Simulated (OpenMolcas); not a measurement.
# Re⁴⁺ among point charges: CASSCF and CASPT2 levels and susceptibility

Aim: the splitting of the states of Re⁴⁺ in the field of 6 point charges, its lowest levels with spin-orbit coupling and its magnetic susceptibility.

The numbers are computed with OpenMolcas 26.06 (state-averaged CASSCF and CASPT2, spin-orbit coupling by RASSI with atomic mean-field integrals), except any that are marked as measured or tabulated.

## (1) What is computed

```
Species                           : Re⁴⁺ (rhenium, Z = 75, 71 electrons)
Basis                             : ANO-RCC-VDZP [7s6p4d2f1g], 68 functions
Scalar Hamiltonian                : DKH2, point nucleus
Inactive shells                   : 1s 2s 2p 3s 3p 3d 4s 4p 4d 4f 5s 5p
Active space                      : 3 electrons in 5 orbitals (5d)
Some configurations of this space : 5d³
Orbitals                          : optimised for each spin and parity, averaged over all roots
```

Outer shells as boxes (Hund's rule):

5d3
```
5d [↑ ][↑ ][↑ ][  ][  ]
```

The ion sits among 6 point charges of -1.7 e arranged as a tetragonal octahedron (D4h), 2.07 Å from the ion, with the axial distance 2.691 Å.

Each step is its own input file, run in one work folder so that later steps find the files of earlier ones. Labels, J, g values, rates, χT and fits are worked out afterwards by a script from the matrices that RASSI stores. The input lists half of the charges; inversion (Group=XYZ) makes the rest.

## (2) GATEWAY and SEWARD: basis and integrals

The input, a.inp:

```
&GATEWAY
Coord
1

Re 0.0 0.0 0.0
Basis=ANO-RCC-VDZP
Group=XYZ
NoMove
AngMom=0.0 0.0 0.0
AMFI
XField
3 Angstrom 0
2.070000 0.000000 0.000000 -1.700000
0.000000 2.070000 0.000000 -1.700000
0.000000 0.000000 2.691000 -1.700000
&SEWARD
```

On the command line:

```bash
$ OMP_NUM_THREADS=1 MOLCAS_MEM=1689 MOLCAS_PROJECT=a pymolcas a.inp > a.log
```

Standard output:

```text
Basis set label: RE.ANO-RCC...7S6P4D2F1G.

      Electronic valence basis set:
      ------------------
      Associated Effective Charge  75.000000 au
      Associated Actual Charge     75.000000 au
      Nuclear Model: Point charge

      Shell  nPrim  nBasis  Cartesian Spherical Contaminant
         s      24       7        X
         p      21       6        X
         d      15       4                 X
         f      11       2                 X
         g       4       1                 X
                  Relativistic Douglas-Kroll-Hess integrals:
                    - DKH order of Hamiltonian: 2
                    - DKH order of Properties : 0
                  Atomic mean-field integrals
```

## (3) CASSCF: quartets of even parity, 10 roots

The input, a.inp:

```
&RASSCF
FileOrb=start.orb
Symmetry=1
Spin=4
nActEl=3 0 0
Inactive=15 19
Ras2=5 0
CIRoot=10 10 1
SDav=10
CIMx=300
Iter=120 100
PrWF=0.3
OrbListing=Nothing
MaxOrb=0
>>> COPY $Project.JobIph JOB001
```

On the command line:

```bash
$ OMP_NUM_THREADS=1 MOLCAS_MEM=1689 MOLCAS_PROJECT=a pymolcas a.inp > a.log
```

start.orb holds the contracted functions of the basis, ordered by shell, or the orbitals of the step before.

Standard output, cut to the lines that bear on the results:

```text
[...]
      Number of active orbitals                  5
[...]
      Spin quantum number                      1.5
[...]
      Active orbitals                            5   0
[...]
      Number of CSFs                            10
      Number of root(s) required                10
[...]
      Convergence after 11 iterations
[...]
      Natural orbitals and occupation numbers for root  1
      sym 1:   1.000000   1.000000  -0.000000   1.000000   0.000000
      Natural orbitals and occupation numbers for root  2
      sym 1:   0.028363   0.971637   1.000000   0.971637   0.028363
      Natural orbitals and occupation numbers for root  3
      sym 1:   0.971637   0.028363   0.971637   1.000000   0.028363
::    RASSCF root number  1 Total energy: -16683.01520028
::    RASSCF root number  2 Total energy: -16683.00076220
::    RASSCF root number  3 Total energy: -16683.00076220
[...]
::    RASSCF root number  7 Total energy: -16682.95985827
::    RASSCF root number  8 Total energy: -16682.91599970
::    RASSCF root number  9 Total energy: -16682.89733582
::    RASSCF root number 10 Total energy: -16682.89733582
```

## (4) Reference wave functions, doublets of even parity, 40 roots

The input, a.inp:

```
&RASSCF
FileOrb=start.orb
Symmetry=1
Spin=2
nActEl=3 0 0
Inactive=15 19
Ras2=5 0
CIRoot=40 40 1
SDav=40
CIMx=300
Iter=120 100
PrWF=0.3
OrbListing=Nothing
MaxOrb=0
>>> COPY $Project.JobIph JOB002
```

Standard output, cut to the lines that bear on the results:

```text
[...]
      Number of active orbitals                  5
[...]
      Spin quantum number                      0.5
[...]
      Active orbitals                            5   0
[...]
      Number of CSFs                            40
      Number of root(s) required                40
[...]
      Convergence after  8 iterations
[...]
      Natural orbitals and occupation numbers for root  1
      sym 1:   0.146892   1.812149   0.068633   0.961195   0.011131
      Natural orbitals and occupation numbers for root  2
      sym 1:   0.146892   0.961195   0.011131   1.812149   0.068633
      Natural orbitals and occupation numbers for root  3
      sym 1:   0.832941   0.988175   0.171592   0.988175   0.019117
::    RASSCF root number  1 Total energy: -16682.95734176
::    RASSCF root number  2 Total energy: -16682.95734176
::    RASSCF root number  3 Total energy: -16682.94924628
[...]
::    RASSCF root number 27 Total energy: -16682.85399049
::    RASSCF root number 28 Total energy: -16682.85399049
::    RASSCF root number 29 Total energy: -16682.85323980
::    RASSCF root number 30 Total energy: -16682.83621872
```

## (5) RASSI: spin-orbit coupling between the states

The input, a.inp:

```
&RASSI
NrOfJobIphs=2 10 40
1 2 3 4 5 6 7 8 9 10
1 2 3 4 5 6 7 8 9 10 11 12 13 14 15 16 17 18 19 20 21 22 23 24 25 26 27
28 29 30 31 32 33 34 35 36 37 38 39 40
IphNames
JOB001
JOB002
EJob
SpinOrbit
DIPRint=1.0
SOCoupling=1000.0
Subsets=2
Property=9
'ANGMOM' 1 'ANGMOM' 2 'ANGMOM' 3 'MLTPL  1' 1 'MLTPL  1' 2 'MLTPL  1' 3
'AMFI' 1 'AMFI' 2 'AMFI' 3
SOProperty=3
'ANGMOM' 1 'ANGMOM' 2 'ANGMOM' 3
```

On the command line:

```bash
$ OMP_NUM_THREADS=1 MOLCAS_MEM=1689 MOLCAS_PROJECT=a pymolcas a.inp > a.log
```

Standard output:

```text
SPIN-FREE ENERGIES:
  (Shifted by EMIN (a.u.) =     -16683.0152002785)

 SF State       Relative EMIN(au)   Rel lowest level(eV)    D:o, cm**(-1)      L_eff

     1             0.0000000000        0.0000000000              0.0000         3.0
     2             0.0144380819        0.3928802222           3168.7927         2.9
     3             0.0144380819        0.3928802222           3168.7927         2.9
     4             0.0172671437        0.4698629160           3789.7000         2.1
     5             0.0427661230        1.1637254913           9386.0791         3.0
     6             0.0553420120        1.5059328632          12146.1677         2.9
     7             0.0553420120        1.5059328632          12146.1677         2.9
    11             0.0578585139        1.5744103681          12698.4760         3.8
    12             0.0578585139        1.5744103681          12698.4760         3.8
    13             0.0659539968        1.7946996825          14475.2291         4.0
    14             0.0668407974        1.8188307553          14669.8594         4.2
    15             0.0670640541        1.8249058803          14718.8586         4.5
    16             0.0766228547        2.0850140949          16816.7728         4.1
    17             0.0787874110        2.1439146716          17291.8380         4.2
    18             0.0787874110        2.1439146716          17291.8380         4.2
    19             0.0831448123        2.2624856006          18248.1770         4.1
    20             0.0831556161        2.2627795888          18250.5482         3.8
    21             0.0831556161        2.2627795888          18250.5482         3.8
    22             0.0861378372        2.3439299579          18905.0701         3.8
    23             0.0861870193        2.3452682723          18915.8643         3.8
    24             0.0890366380        2.4228103480          19541.2833         3.0
     8             0.0992005808        2.6993853188          21772.0109         2.2
    25             0.1049094007        2.8547302242          23024.9521         3.3
    26             0.1049094007        2.8547302242          23024.9521         3.3
    10             0.1178644550        3.2072552110          25868.2578         1.2
     9             0.1178644550        3.2072552110          25868.2578         1.2
    27             0.1189820704        3.2376670727          26113.5460         3.4
    28             0.1193017137        3.2463650110          26183.6996         2.3
    29             0.1208033811        3.2872274633          26513.2775         3.8
    30             0.1288680020        3.5066769765          28283.2572         4.0
    31             0.1288680020        3.5066769765          28283.2572         4.0
    32             0.1317807718        3.5859374812          28922.5363         4.2
    33             0.1317807718        3.5859374812          28922.5363         4.2
    34             0.1343727980        3.6564701087          29491.4203         4.2
    35             0.1521579531        4.1404288312          33394.8107         4.8
    36             0.1586724744        4.3176979880          34824.5828         2.9
    37             0.1612097917        4.3867419076          35381.4596         3.9
    38             0.1612097917        4.3867419076          35381.4596         3.9
    39             0.1619604744        4.4071690266          35546.2154         3.4
    40             0.1789815580        4.8703363045          39281.9115         3.1
Eigenvalues of complex Hamiltonian:
   -----------------------------------
  (Shifted by EMIN (a.u.) =     -16683.0152002785)

 SO State       Relative EMIN(au)   Rel lowest level(eV)    D:o, cm**(-1)     J-value

     1            -0.0343098494        0.0000000000              0.0000         1.0
     2            -0.0343098494        0.0000000000              0.0000         1.0
     3            -0.0261621028        0.2217114788           1788.2237         1.7
     4            -0.0261621028        0.2217114788           1788.2237         1.7
     5            -0.0076780559        0.7246880188           5845.0031         1.9
     6            -0.0076780559        0.7246880188           5845.0031         1.9
     7            -0.0034315950        0.8402401056           6776.9935         2.2
     8            -0.0034315950        0.8402401056           6776.9935         2.2
     9            -0.0009885545        0.9067186242           7313.1789         2.0
    10            -0.0009885545        0.9067186242           7313.1789         2.0
    11             0.0102297669        1.2119847014           9775.3159         3.0
    12             0.0102297669        1.2119847014           9775.3159         3.0
    13             0.0125059031        1.2739215229          10274.8700         2.7
    14             0.0125059031        1.2739215229          10274.8700         2.7
    15             0.0184801470        1.4364889821          11586.0650         3.0
    16             0.0184801470        1.4364889821          11586.0650         3.0
    17             0.0239009282        1.5839959531          12775.7890         2.7
    18             0.0239009282        1.5839959531          12775.7890         2.7
    19             0.0335146775        1.8455993974          14885.7630         2.7
    20             0.0335146775        1.8455993974          14885.7630         2.7
    21             0.0361146363        1.9163478816          15456.3880         3.5
    22             0.0361146363        1.9163478816          15456.3880         3.5
    23             0.0401735333        2.0267960959          16347.2130         3.3
    24             0.0401735333        2.0267960959          16347.2130         3.3
    25             0.0429480160        2.1022936147          16956.1415         3.4
    26             0.0429480160        2.1022936147          16956.1415         3.4
    27             0.0489717528        2.2662078445          18278.1989         3.3
    28             0.0489717528        2.2662078445          18278.1989         3.3
    29             0.0528173613        2.3708521814          19122.2124         2.2
    30             0.0528173613        2.3708521814          19122.2124         2.2
    31             0.0565304548        2.4718906039          19937.1423         2.7
    32             0.0565304548        2.4718906039          19937.1423         2.7
    33             0.0618731568        2.6172729314          21109.7298         2.9
    34             0.0618731568        2.6172729314          21109.7298         2.9
    35             0.0631163191        2.6511010996          21382.5724         2.5
    36             0.0631163191        2.6511010996          21382.5724         2.5
    37             0.0647916967        2.6966904473          21750.2753         2.8
    38             0.0647916967        2.6966904473          21750.2753         2.8
    39             0.0695490780        2.8261453874          22794.3998         3.0
    40             0.0695490780        2.8261453874          22794.3998         3.0
    41             0.0735586509        2.9352514256          23674.3993         3.5
Weights of the five most important spin-orbit-free states for each spin-orbit state.

 SO State  Total energy (au)           Spin-free states, spin, and weights
 -------------------------------------------------------------------------------------------------------
    1        -0.034310       1 1.5  0.3387    2 1.5  0.2063    3 1.5  0.2063    4 1.5  0.0403   27 0.5  0.0290
    2        -0.034310       1 1.5  0.3387    2 1.5  0.2063    3 1.5  0.2063    4 1.5  0.0403   27 0.5  0.0290
    3        -0.026162       1 1.5  0.5080    5 1.5  0.0919    4 1.5  0.0771    3 1.5  0.0767    2 1.5  0.0767
    4        -0.026162       1 1.5  0.5080    5 1.5  0.0919    4 1.5  0.0771    3 1.5  0.0767    2 1.5  0.0767
    5        -0.007678       2 1.5  0.3429    3 1.5  0.3429    1 1.5  0.0959    4 1.5  0.0915    6 1.5  0.0345
    6        -0.007678       2 1.5  0.3429    3 1.5  0.3429    1 1.5  0.0959    4 1.5  0.0915    6 1.5  0.0345
    7        -0.003432       4 1.5  0.3327    1 1.5  0.2149    3 1.5  0.1318    2 1.5  0.1318    7 1.5  0.0493
    8        -0.003432       4 1.5  0.3327    1 1.5  0.2149    3 1.5  0.1318    2 1.5  0.1318    7 1.5  0.0493
    9        -0.000989       4 1.5  0.5001    1 1.5  0.1574   11 0.5  0.0518   12 0.5  0.0518    5 1.5  0.0384
   10        -0.000989       4 1.5  0.5001    1 1.5  0.1574   11 0.5  0.0518   12 0.5  0.0518    5 1.5  0.0384
   11         0.010230       1 1.5  0.2711    2 1.5  0.2258    3 1.5  0.2258    5 1.5  0.0788   23 0.5  0.0500
   12         0.010230       1 1.5  0.2711    2 1.5  0.2258    3 1.5  0.2258    5 1.5  0.0788   23 0.5  0.0500
```

These steps took 11 s in all on 1 thread of Arm Neoverse V1, shared host.

States without spin-orbit coupling:

| state | degeneracy | E (cm-1) | free-ion L (%) |
| --- | --- | --- | --- |
| 4B1 | 1 | 0 | F (100) |
| 4E | 2 | 3169 | F (95) |
| 4A2 | 1 | 3790 | P (53) |
| 4B2 | 1 | 9386 | F (100) |
| 4E | 2 | 12146 | F (98) |
| 2E | 2 | 12698 | H (33) |
| 2A1 | 1 | 14475 | G (75) |
| 2B1 | 1 | 14670 | G (61) |
| 2A2 | 1 | 14719 | H (64) |
| 2B2 | 1 | 16817 | H (62) |
| 2E | 2 | 17292 | G (51) |
| 2A2 | 1 | 18248 | H (44) |
| 2E | 2 | 18251 | G (48) |
| 2A1 | 1 | 18905 | G (90) |
| 2B2 | 1 | 18916 | G (74) |
| 2B1 | 1 | 19541 | D (58) |
| 4A2 | 1 | 21772 | F (53) |
| 2E | 2 | 23025 | P (42) |
| 4E | 2 | 25868 | P (92) |
| 2B2 | 1 | 26114 | D (58) |
| 2A2 | 1 | 26184 | P (69) |
| 2A1 | 1 | 26513 | H (49) |
| 2E | 2 | 28283 | H (54) |
| 2E | 2 | 28923 | H (52) |

With spin-orbit coupling:

| E (cm-1) | Degeneracy | Label | 2S+1 | g |
| --- | --- | --- | --- | --- |
| 0.0 | 2 | E3/2 | 4 | 0.40 1.22 1.22 |
| 1788 | 2 | E1/2 | 4 | 0.77 0.77 1.79 |
| 5845 | 2 | E3/2 | 4 | 0.38 2.68 2.68 |
| 6777 | 2 | E1/2 | 4 | 1.65 3.19 3.19 |
| 7313 | 2 | E3/2 | 4 | 0.79 0.79 2.09 |
| 9775 | 2 | E3/2 | 4 | 1.20 4.41 4.41 |
| 10275 | 2 | E1/2 | 4 | 0.46 3.70 3.70 |
| 11586 | 2 | E1/2 | 4 | 0.94 3.87 3.87 |
| 12776 | 2 | E3/2 | 4 | 1.68 1.68 1.82 |
| 14886 | 2 | E1/2 | 4 | 0.75 0.75 4.85 |
| 15456 | 2 | E3/2 | 2 | 0.11 0.11 1.69 |
| 16347 | 2 | E1/2 | 2 | 2.62 2.62 2.72 |
| 16956 | 2 | E3/2 | 2 | 1.20 1.20 4.31 |
| 18278 | 2 | E1/2 | 2 | 1.29 2.60 2.60 |
| 19122 | 2 | E1/2 | 4 | 2.52 2.52 5.79 |
| 19937 | 2 | E3/2 | 2 | 0.12 0.12 2.49 |
| 21110 | 2 | E3/2 | 4 | 0.43 1.21 1.21 |
| 21383 | 2 | E1/2 | 2 | 1.27 1.98 1.98 |
| 21750 | 2 | E1/2 | 2 | 1.51 1.51 2.63 |
| 22794 | 2 | E1/2 | 4 | 0.11 2.34 2.34 |
| 23674 | 2 | E3/2 | 2 | 1.90 3.98 3.98 |
| 24489 | 2 | E3/2 | 2 | 0.32 3.06 3.06 |
| 25657 | 2 | E1/2 | 2 | 0.14 0.54 0.54 |
| 25715 | 2 | E3/2 | 2 | 0.86 2.39 2.39 |

The table of states holds 24 of 37 computed; the rest, higher up, is left out. Principal g values are given for doublets only; a zero marks a field direction without first-order Zeeman splitting.

Powder χT (cm³ K/mol): 0.10 at 2 K, 0.10 at 5 K, 0.10 at 10 K, 0.10 at 20 K, 0.10 at 50 K, 0.11 at 100 K, 0.11 at 150 K, 0.12 at 200 K, 0.12 at 250 K, 0.13 at 300 K.

Orbitals of the lowest block (energies include the constant potential of the surroundings):

| shell | space | energy (hartree) | mean occupation | ⟨r²⟩ (bohr²) |
| --- | --- | --- | --- | --- |
| 1s | inactive | -2642.1416 | 2.000 | 0.000416 |
| 2s | inactive | -463.0488 | 2.000 | 0.00679 |
| 2p | inactive | -405.6968 | 6.000 | 0.00563 |
| 3s | inactive | -108.9592 | 2.000 | 0.0443 |
| 3p | inactive | -91.6322 | 6.000 | 0.0450 |
| 3d | inactive | -71.1276 | 10.000 | 0.0377 |
| 4s | inactive | -23.3652 | 2.000 | 0.220 |
| 4p | inactive | -17.5480 | 6.000 | 0.248 |
| 4d | inactive | -9.9387 | 10.000 | 0.290 |
| 4f | inactive | -1.4672 | 14.000 | 0.403 |
| 5s | inactive | -2.9274 | 2.000 | 1.22 |
| 5p | inactive | -1.3148 | 6.000 | 1.60 |
| 5d | RAS2 |  | 3.000 | 3.06 |

## (6) CASPT2: IPEA 0.25, imaginary shift 0.1 (closed shells correlated: 5s 5p)

The input, a.inp:

```
>>> COPY JOB001 $Project.JobIph
&CASPT2
Multistate=10 1 2 3 4 5 6 7 8 9 10
NoMult
Frozen=14 16
IPEA=0.25
Imaginary=0.1
MaxIter=60
WThr=0.0 0.3 0.05
PrWF=0.5
NoMix
>>> COPY JOB002 $Project.JobIph
&CASPT2
Multistate=40 1 2 3 4 5 6 7 8 9 10 11 12 13 14 15 16 17 18 19 20 21 22
23 24 25 26 27 28 29 30 31 32 33 34 35 36 37 38 39 40
NoMult
Frozen=14 16
IPEA=0.25
Imaginary=0.1
MaxIter=60
WThr=0.0 0.3 0.05
PrWF=0.5
NoMix
```

Standard output, cut to the lines that bear on the results:

```text
[...]
      Active orbitals                            5   0
[...]
      E2 (Variational):          -0.1744132739
      Total energy:          -16683.1896135523
[...]
::    CASPT2 Root  1     Total energy: -16683.18961355
::    CASPT2 Root  2     Total energy: -16683.17571475
[...]
::    CASPT2 Root 27     Total energy: -16683.03763262
::    CASPT2 Root 28     Total energy: -16683.03763262
::    CASPT2 Root 29     Total energy: -16683.03799369
::    CASPT2 Root 30     Total energy: -16683.02401481
```

This run: 5.5 s of run time, 1 thread of Arm Neoverse V1, shared host.

SS-CASPT2: lowest energy less the reference's lowest, -0.1744 hartree; reference weights 0.962 to 0.972.

Spin-free states, with their symmetry labels:

| state | degeneracy | E (cm-1) | free-ion L (%) |
| --- | --- | --- | --- |
| 4B1 | 1 | 0 | F (100) |
| 4A2 | 1 | 2947 | P (53) |
| 4E | 2 | 3050 | F (95) |
| 4B2 | 1 | 9598 | F (100) |
| 2E | 2 | 11616 | H (33) |
| 4E | 2 | 12174 | F (98) |
| 2A1 | 1 | 12972 | G (75) |
| 2B1 | 1 | 13482 | G (61) |
| 2A2 | 1 | 13582 | H (64) |
| 2B2 | 1 | 15133 | H (62) |
| 2E | 2 | 16144 | G (51) |
| 2A2 | 1 | 16563 | H (44) |
| 2E | 2 | 16784 | G (48) |
| 2B1 | 1 | 17245 | D (58) |
| 2A1 | 1 | 17416 | G (90) |
| 2B2 | 1 | 17420 | G (74) |
| 2E | 2 | 20945 | P (42) |
| 4A2 | 1 | 21158 | F (53) |
| 2A2 | 1 | 23753 | P (69) |
| 2B2 | 1 | 24064 | D (58) |
| 4E | 2 | 24486 | P (92) |
| 2A1 | 1 | 24656 | H (49) |
| 2E | 2 | 26481 | H (54) |
| 2E | 2 | 27586 | H (52) |

With spin-orbit coupling:

```csv
E (cm-1),Degeneracy,Label,2S+1,g
0,2,E3/2,4,0.57 1.11 1.11
1900,2,E1/2,4,0.79 0.79 1.58
5920,2,E3/2,4,0.44 2.25 2.25
6720,2,E1/2,4,1.34 3.19 3.19
6990,2,E3/2,4,0.40 0.40 1.31
9890,2,E3/2,4,1.22 4.48 4.48
10200,2,E1/2,4,1.64 3.25 3.25
11290,2,E1/2,4,1.99 3.64 3.64
12880,2,E3/2,4,1.52 1.52 1.86
14880,2,E1/2,4,0.87 0.87 3.64
14920,2,E3/2,2,0.26 0.26 1.78
15800,2,E1/2,2,2.59 2.76 2.76
16510,2,E3/2,2,1.04 1.04 4.04
17750,2,E1/2,2,0.68 2.43 2.43
19010,2,E1/2,4,2.58 2.58 6.32
19260,2,E3/2,2,0.35 0.35 2.17
20450,2,E1/2,2,1.56 1.94 1.94
20670,2,E3/2,4,0.40 1.38 1.38
20800,2,E1/2,2,1.47 1.47 2.37
22430,2,E1/2,4,0.44 2.58 2.58
23200,2,E3/2,2,0.43 0.43 3.17
23500,2,E3/2,2,0.43 0.43 1.65
24600,2,E1/2,2,0.35 0.43 0.43
24780,2,E3/2,2,0.70 3.40 3.40
```

Powder χT (cm³ K/mol): 0.09 at 2 K, 0.09 at 5 K, 0.09 at 10 K, 0.09 at 20 K, 0.09 at 50 K, 0.10 at 100 K, 0.10 at 150 K, 0.11 at 200 K, 0.11 at 250 K, 0.12 at 300 K.

## (7) The methods side by side

A. CASSCF
B. SS-CASPT2, IPEA 0.25, imaginary shift 0.1 (closed shells correlated: 5s 5p)

| method | ground state | first state of that spin (cm-1) | first gap with spin-orbit (cm-1) | χT at 300 K |
| --- | --- | --- | --- | --- |
| A | 4B1 | 4E 3169 | 1788.2 | 0.13 |
| B | 4B1 | 4A2 2947 | 1897.5 | 0.12 |

## (8) What came out

| quantity | value |
| --- | --- |
| method | SS-CASPT2, IPEA 0.25, imaginary shift 0.1 (closed shells correlated: 5s 5p) |
| spin-free ground state | 4B1, 1-fold in its orbital part |
| first state of the same spin within the active space | 4A2 at 2950 cm⁻¹ |
| lowest level | 2-fold E3/2, g = 0.57, 1.11, 1.11 |
| next level | 1897.5 cm⁻¹ |
| χT at 300 K | 0.12 cm³ K/mol |
| effective moment at 300 K | 0.97 μB |

Cost by method:

| method | time of its own steps | time with the reference |
| --- | --- | --- |
| A. CASSCF | 11 s | 11 s |
| B. SS-CASPT2, IPEA 0.25, imaginary shift 0.1, +5s 5p | 5.5 s | 16 s |

Times are of one thread on a shared host.

The spin-free ground state (4B1) comes to 100 % from free-ion F terms and keeps the highest spin of the shell. χT at 300 K is 0.12, against 1.88 cm³ K/mol for the spin alone, so spin-orbit coupling lowers it. The field of point charges can differ much from that of real complexes. This is an electrostatic model: the charges have no orbitals.
